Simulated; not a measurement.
# The first electron to leave Bk⁺

Bk⁺ stands in [Rn] 5f9 7s1. From which sub-shell is an electron easiest to take? Each removal is a run of its own. The parent's configuration is the lowest that an earlier search found at this level.

Program: a radial shooting solver on a logarithmic mesh, Libxc functionals. Level of theory: scalar-relativistic Kohn-Sham, PBEsol, spin-polarised, spherical densities, finite nucleus; open shells are filled with parallel spins first. These are calculated values, not measurements, unless marked.

5 further runs of the same task are left out: 1 that didn't finish, 4 set aside as unsound or not needed.

## 1. The system

```
element            : berkelium (Z = 97)
charge             : +1
electrons          : 96
configuration      : [Rn] 5f9 7s1
nuclear rms radius : 5.8153 fm
```

The outer shells:

Bk⁺
```
[Rn] core
5f [↑↓][↑↓][↑ ][↑ ][↑ ][↑ ][↑ ]
7s [↑ ]
```

In the logs a row gives level, spin channel, occupation and eigenvalue; Etot, Ekin, Encl (electron-nucleus), Eh (Hartree) and Exc are energies, all in hartree; err is the last residual, it the number of iterations.

## 2. The parent, Bk⁺

The parent was computed earlier with the same settings: E = -32040.481158 hartree. Its outer levels (eV):

```
  level  occupation  energy (eV)
  6s up           1      -61.942
6s down           1      -59.292
  6p up           3      -31.145
6p down           3      -29.112
  5f up           7      -11.208
  7s up           1       -9.694
5f down           2       -8.446
7s down           0       -8.434
```

## 3. Remove 5f: [Rn] 5f8 7s1

Settings of this run:

```text
Z 97
configuration [Rn] 5f8 7s1
relativity scalar-relativistic
functional pbe_sol,pbe_sol
spin polarised
nucleus finite rms 5.8153 fm
c 137.035999084
```

The log of the run:

```text
1s      1   1.0000       -4852.26794360
2s      1   1.0000        -926.81514206
2p      1   3.0000        -755.49915926
3s      1   1.0000        -238.51550545
3p      1   3.0000        -191.53562407
3d      1   5.0000        -153.93264440
4s      1   1.0000         -63.14589053
4p      1   3.0000         -47.82483915
4d      1   5.0000         -33.52213746
4f      1   7.0000         -18.78439379
5s      1   1.0000         -14.93643885
5p      1   3.0000         -10.07900099
5d      1   5.0000          -5.27000310
5f      1   7.0000          -0.90685874
6s      1   1.0000          -2.75749527
6p      1   3.0000          -1.58623644
7s      1   1.0000          -0.64181056
1s      2   1.0000       -4852.26758083
2s      2   1.0000        -926.81376289
2p      2   3.0000        -755.49784125
3s      2   1.0000        -238.48767071
3p      2   3.0000        -191.50636298
3d      2   5.0000        -153.90933145
4s      2   1.0000         -63.12696408
4p      2   3.0000         -47.80832819
4d      2   5.0000         -33.50378346
4f      2   7.0000         -18.75667698
5s      2   1.0000         -14.84896307
5p      2   3.0000          -9.96757234
5d      2   5.0000          -5.13847496
5f      2   1.0000          -0.77603780
6s      2   1.0000          -2.63553316
6p      2   3.0000          -1.49295524
7s      2   0.0000          -0.58492509
Etot -32039.942371316207
Ekin 38526.73991504625
Encl -81825.42991095081
Eh 11770.61938661107
Exc -511.8717620227137
err 1.3750706576846385e-08
it 16
```

E − E(parent) = 14.661 eV.

## 4. Remove 7s: [Rn] 5f9

Changes since step 3:

```diff
@@ -1,3 +1,3 @@
 Z 97
-configuration [Rn] 5f8 7s1
+configuration [Rn] 5f9
 relativity scalar-relativistic
```

The log of the run:

```text
1s      1   1.0000       -4852.03118100
2s      1   1.0000        -926.56787566
2p      1   3.0000        -755.25240263
3s      1   1.0000        -238.25500697
3p      1   3.0000        -191.27496939
3d      1   5.0000        -153.67295263
4s      1   1.0000         -62.88781477
4p      1   3.0000         -47.56732833
4d      1   5.0000         -33.26438657
4f      1   7.0000         -18.52456371
5s      1   1.0000         -14.67386617
5p      1   3.0000          -9.81772651
5d      1   5.0000          -5.01446539
5f      1   7.0000          -0.68889864
6s      1   1.0000          -2.55664212
6p      1   3.0000          -1.42139584
1s      2   1.0000       -4852.03124449
2s      2   1.0000        -926.56699689
2p      2   3.0000        -755.25154701
3s      2   1.0000        -238.23322534
3p      2   3.0000        -191.25205681
3d      2   5.0000        -153.65473592
4s      2   1.0000         -62.87313455
4p      2   3.0000         -47.55460039
4d      2   5.0000         -33.25024590
4f      2   7.0000         -18.50302826
5s      2   1.0000         -14.60550059
5p      2   3.0000          -9.73043601
5d      2   5.0000          -4.91121585
5f      2   2.0000          -0.58907409
6s      2   1.0000          -2.46043065
6p      2   3.0000          -1.35123554
Etot -32040.024231831903
Ekin 38526.38575000092
Encl -81847.76531241501
Eh 11793.553500924998
Exc -512.1981703428098
err 1.7933950146622347e-08
it 16
```

E − E(parent) = 12.434 eV.

## 5. Remove 6p: [Hg] 5f9 6p5 7s1

Changes since step 4:

```diff
@@ -1,3 +1,3 @@
 Z 97
-configuration [Rn] 5f9
+configuration [Hg] 5f9 6p5 7s1
 relativity scalar-relativistic
```

The log of the run:

```text
1s      1   1.0000       -4852.20352625
2s      1   1.0000        -926.73324130
2p      1   3.0000        -755.41838963
3s      1   1.0000        -238.41478338
3p      1   3.0000        -191.43480002
3d      1   5.0000        -153.83283725
4s      1   1.0000         -63.04799751
4p      1   3.0000         -47.72766037
4d      1   5.0000         -33.42473682
4f      1   7.0000         -18.68442038
5s      1   1.0000         -14.83503899
5p      1   3.0000          -9.97975610
5d      1   5.0000          -5.17853655
5f      1   7.0000          -0.84890042
6s      1   1.0000          -2.72026425
6p      1   3.0000          -1.56877484
7s      1   1.0000          -0.64120195
1s      2   1.0000       -4852.20146462
2s      2   1.0000        -926.73121363
2p      2   3.0000        -755.41599613
3s      2   1.0000        -238.39153114
3p      2   3.0000        -191.41032142
3d      2   5.0000        -153.81315422
4s      2   1.0000         -63.03123729
4p      2   3.0000         -47.71273803
4d      2   5.0000         -33.40821436
4f      2   7.0000         -18.66043835
5s      2   1.0000         -14.76170560
5p      2   3.0000          -9.88737757
5d      2   5.0000          -5.06792242
5f      2   2.0000          -0.72691838
6s      2   1.0000          -2.59501680
6p      2   2.0000          -1.46126531
7s      2   0.0000          -0.57905044
Etot -32039.220200617743
Ekin 38525.627778074195
Encl -81831.40072463671
Eh 11778.549875290124
Exc -511.9971293453525
err 1.592307156176109e-08
it 16
```

E − E(parent) = 34.312 eV.

## 6. Remove 6s: [Xe] 4f14 5d10 5f9 6s1 6p6 7s1

Changes since step 5:

```diff
@@ -1,3 +1,3 @@
 Z 97
-configuration [Hg] 5f9 6p5 7s1
+configuration [Xe] 4f14 5d10 5f9 6s1 6p6 7s1
 relativity scalar-relativistic
```

The log of the run:

```text
1s      1   1.0000       -4852.26391751
2s      1   1.0000        -926.78872935
2p      1   3.0000        -755.47337011
3s      1   1.0000        -238.46810071
3p      1   3.0000        -191.48803463
3d      1   5.0000        -153.88605801
4s      1   1.0000         -63.10247888
4p      1   3.0000         -47.78224479
4d      1   5.0000         -33.47933836
4f      1   7.0000         -18.73875083
5s      1   1.0000         -14.88986228
5p      1   3.0000         -10.03504394
5d      1   5.0000          -5.23346240
5f      1   7.0000          -0.89188944
6s      1   1.0000          -2.75760902
6p      1   3.0000          -1.59186163
7s      1   1.0000          -0.64346287
1s      2   1.0000       -4852.26016023
2s      2   1.0000        -926.78569451
2p      2   3.0000        -755.47048267
3s      2   1.0000        -238.44350842
3p      2   3.0000        -191.46228632
3d      2   5.0000        -153.86522248
4s      2   1.0000         -63.08420146
4p      2   3.0000         -47.76562817
4d      2   5.0000         -33.46090961
4f      2   7.0000         -18.71273949
5s      2   1.0000         -14.81302794
5p      2   3.0000          -9.93743541
5d      2   5.0000          -5.11424184
5f      2   2.0000          -0.76244822
6s      2   0.0000          -2.62483986
6p      2   3.0000          -1.48828470
7s      2   0.0000          -0.58769371
Etot -32038.085900132857
Ekin 38523.5339206194
Encl -81823.51122852435
Eh 11773.816953617887
Exc -511.9255458457892
err 1.870524657977522e-08
it 15
```

E − E(parent) = 65.178 eV.

## 7. Ion rearranged (move 5f to 7p after a removal): [Rn] 5f8 7p1

Settings of this run:

```text
Z 97
configuration [Rn] 5f8 7p1
relativity scalar-relativistic
functional pbe_sol,pbe_sol
spin polarised
nucleus finite rms 5.8153 fm
c 137.035999084
```

The log of the run:

```text
1s      1   1.0000       -4852.32433120
2s      1   1.0000        -926.87100472
2p      1   3.0000        -755.55502289
3s      1   1.0000        -238.57106227
3p      1   3.0000        -191.59118372
3d      1   5.0000        -153.98820943
4s      1   1.0000         -63.20158764
4p      1   3.0000         -47.88052488
4d      1   5.0000         -33.57780901
4f      1   7.0000         -18.84003397
5s      1   1.0000         -14.99229392
5p      1   3.0000         -10.13491794
5d      1   5.0000          -5.32600912
5f      1   7.0000          -0.96215217
6s      1   1.0000          -2.81421775
6p      1   3.0000          -1.63938362
7p      1   1.0000          -0.45726254
1s      2   1.0000       -4852.32418194
2s      2   1.0000        -926.86975172
2p      2   3.0000        -755.55374471
3s      2   1.0000        -238.54321822
3p      2   3.0000        -191.56189123
3d      2   5.0000        -153.96489029
4s      2   1.0000         -63.18272817
4p      2   3.0000         -47.86411975
4d      2   5.0000         -33.55957572
4f      2   7.0000         -18.81239302
5s      2   1.0000         -14.90467704
5p      2   3.0000         -10.02338480
5d      2   5.0000          -5.19449962
5f      2   1.0000          -0.83230479
6s      2   1.0000          -2.69271191
6p      2   3.0000          -1.54936042
7p      2   0.0000          -0.40673224
Etot -32039.72585747871
Ekin 38526.38492344291
Encl -81819.62945943541
Eh 11765.331170758946
Exc -511.8124922451488
err 1.757842854031575e-08
it 15
```

E − E(parent) = 20.553 eV.

## 8. Ion rearranged (move 5f to 6d after a removal): [Rn] 5f8 6d1

Changes since step 7:

```diff
@@ -1,3 +1,3 @@
 Z 97
-configuration [Rn] 5f8 7p1
+configuration [Rn] 5f8 6d1
 relativity scalar-relativistic
```

The log of the run:

```text
1s      1   1.0000       -4852.20707477
2s      1   1.0000        -926.75230952
2p      1   3.0000        -755.43626718
3s      1   1.0000        -238.45377836
3p      1   3.0000        -191.47392989
3d      1   5.0000        -153.87075506
4s      1   1.0000         -63.08446716
4p      1   3.0000         -47.76335801
4d      1   5.0000         -33.46061386
4f      1   7.0000         -18.72299309
5s      1   1.0000         -14.87500107
5p      1   3.0000         -10.01713505
5d      1   5.0000          -5.20713861
5f      1   7.0000          -0.84541699
6s      1   1.0000          -2.69525853
6p      1   3.0000          -1.53093572
6d      1   1.0000          -0.55780738
1s      2   1.0000       -4852.20721740
2s      2   1.0000        -926.75058018
2p      2   3.0000        -755.43465970
3s      2   1.0000        -238.42607829
3p      2   3.0000        -191.44478912
3d      2   5.0000        -153.84734933
4s      2   1.0000         -63.06549495
4p      2   3.0000         -47.74685700
4d      2   5.0000         -33.44222757
4f      2   7.0000         -18.69527259
5s      2   1.0000         -14.78712466
5p      2   3.0000          -9.90562055
5d      2   5.0000          -5.07592225
5f      2   1.0000          -0.71265121
6s      2   1.0000          -2.56901874
6p      2   3.0000          -1.43000771
6d      2   0.0000          -0.49476322
Etot -32039.89827680825
Ekin 38526.496786435964
Encl -81830.91368872469
Eh 11776.495337713124
Exc -511.97671223265365
err 1.622319937441448e-08
it 15
```

E − E(parent) = 15.861 eV.

## 9. All runs together

```
                                          case             final configuration  Δ-SCF (eV)  −ε of the level emptied (eV)
                                     remove 7s                        [Rn] 5f9      12.434                         9.694
                                     remove 5f                    [Rn] 5f8 7s1      14.661                         8.446
ion rearranged (move 5f to 6d after a removal)                    [Rn] 5f8 6d1      15.861                             -
ion rearranged (move 5f to 7p after a removal)                    [Rn] 5f8 7p1      20.553                             -
                                     remove 6p                [Hg] 5f9 6p5 7s1      34.312                        29.112
                                     remove 6s  [Xe] 4f14 5d10 5f9 6s1 6p6 7s1      65.178                        59.292
```

What this shows: Removal from 7s costs least (12.434 eV), ahead of 5f (14.661 eV). NIST lists 11.9 eV (semi-empirical), between the same two configurations. Open shells are spherical and high-spin; term and fine-structure splittings are not resolved. Spin-orbit splitting is averaged out at the scalar-relativistic level.

Time and hardware: 7 timed runs behind this took 0.35 to 0.4 s of wall time each (median 0.38 s), on one thread (processor not recorded).
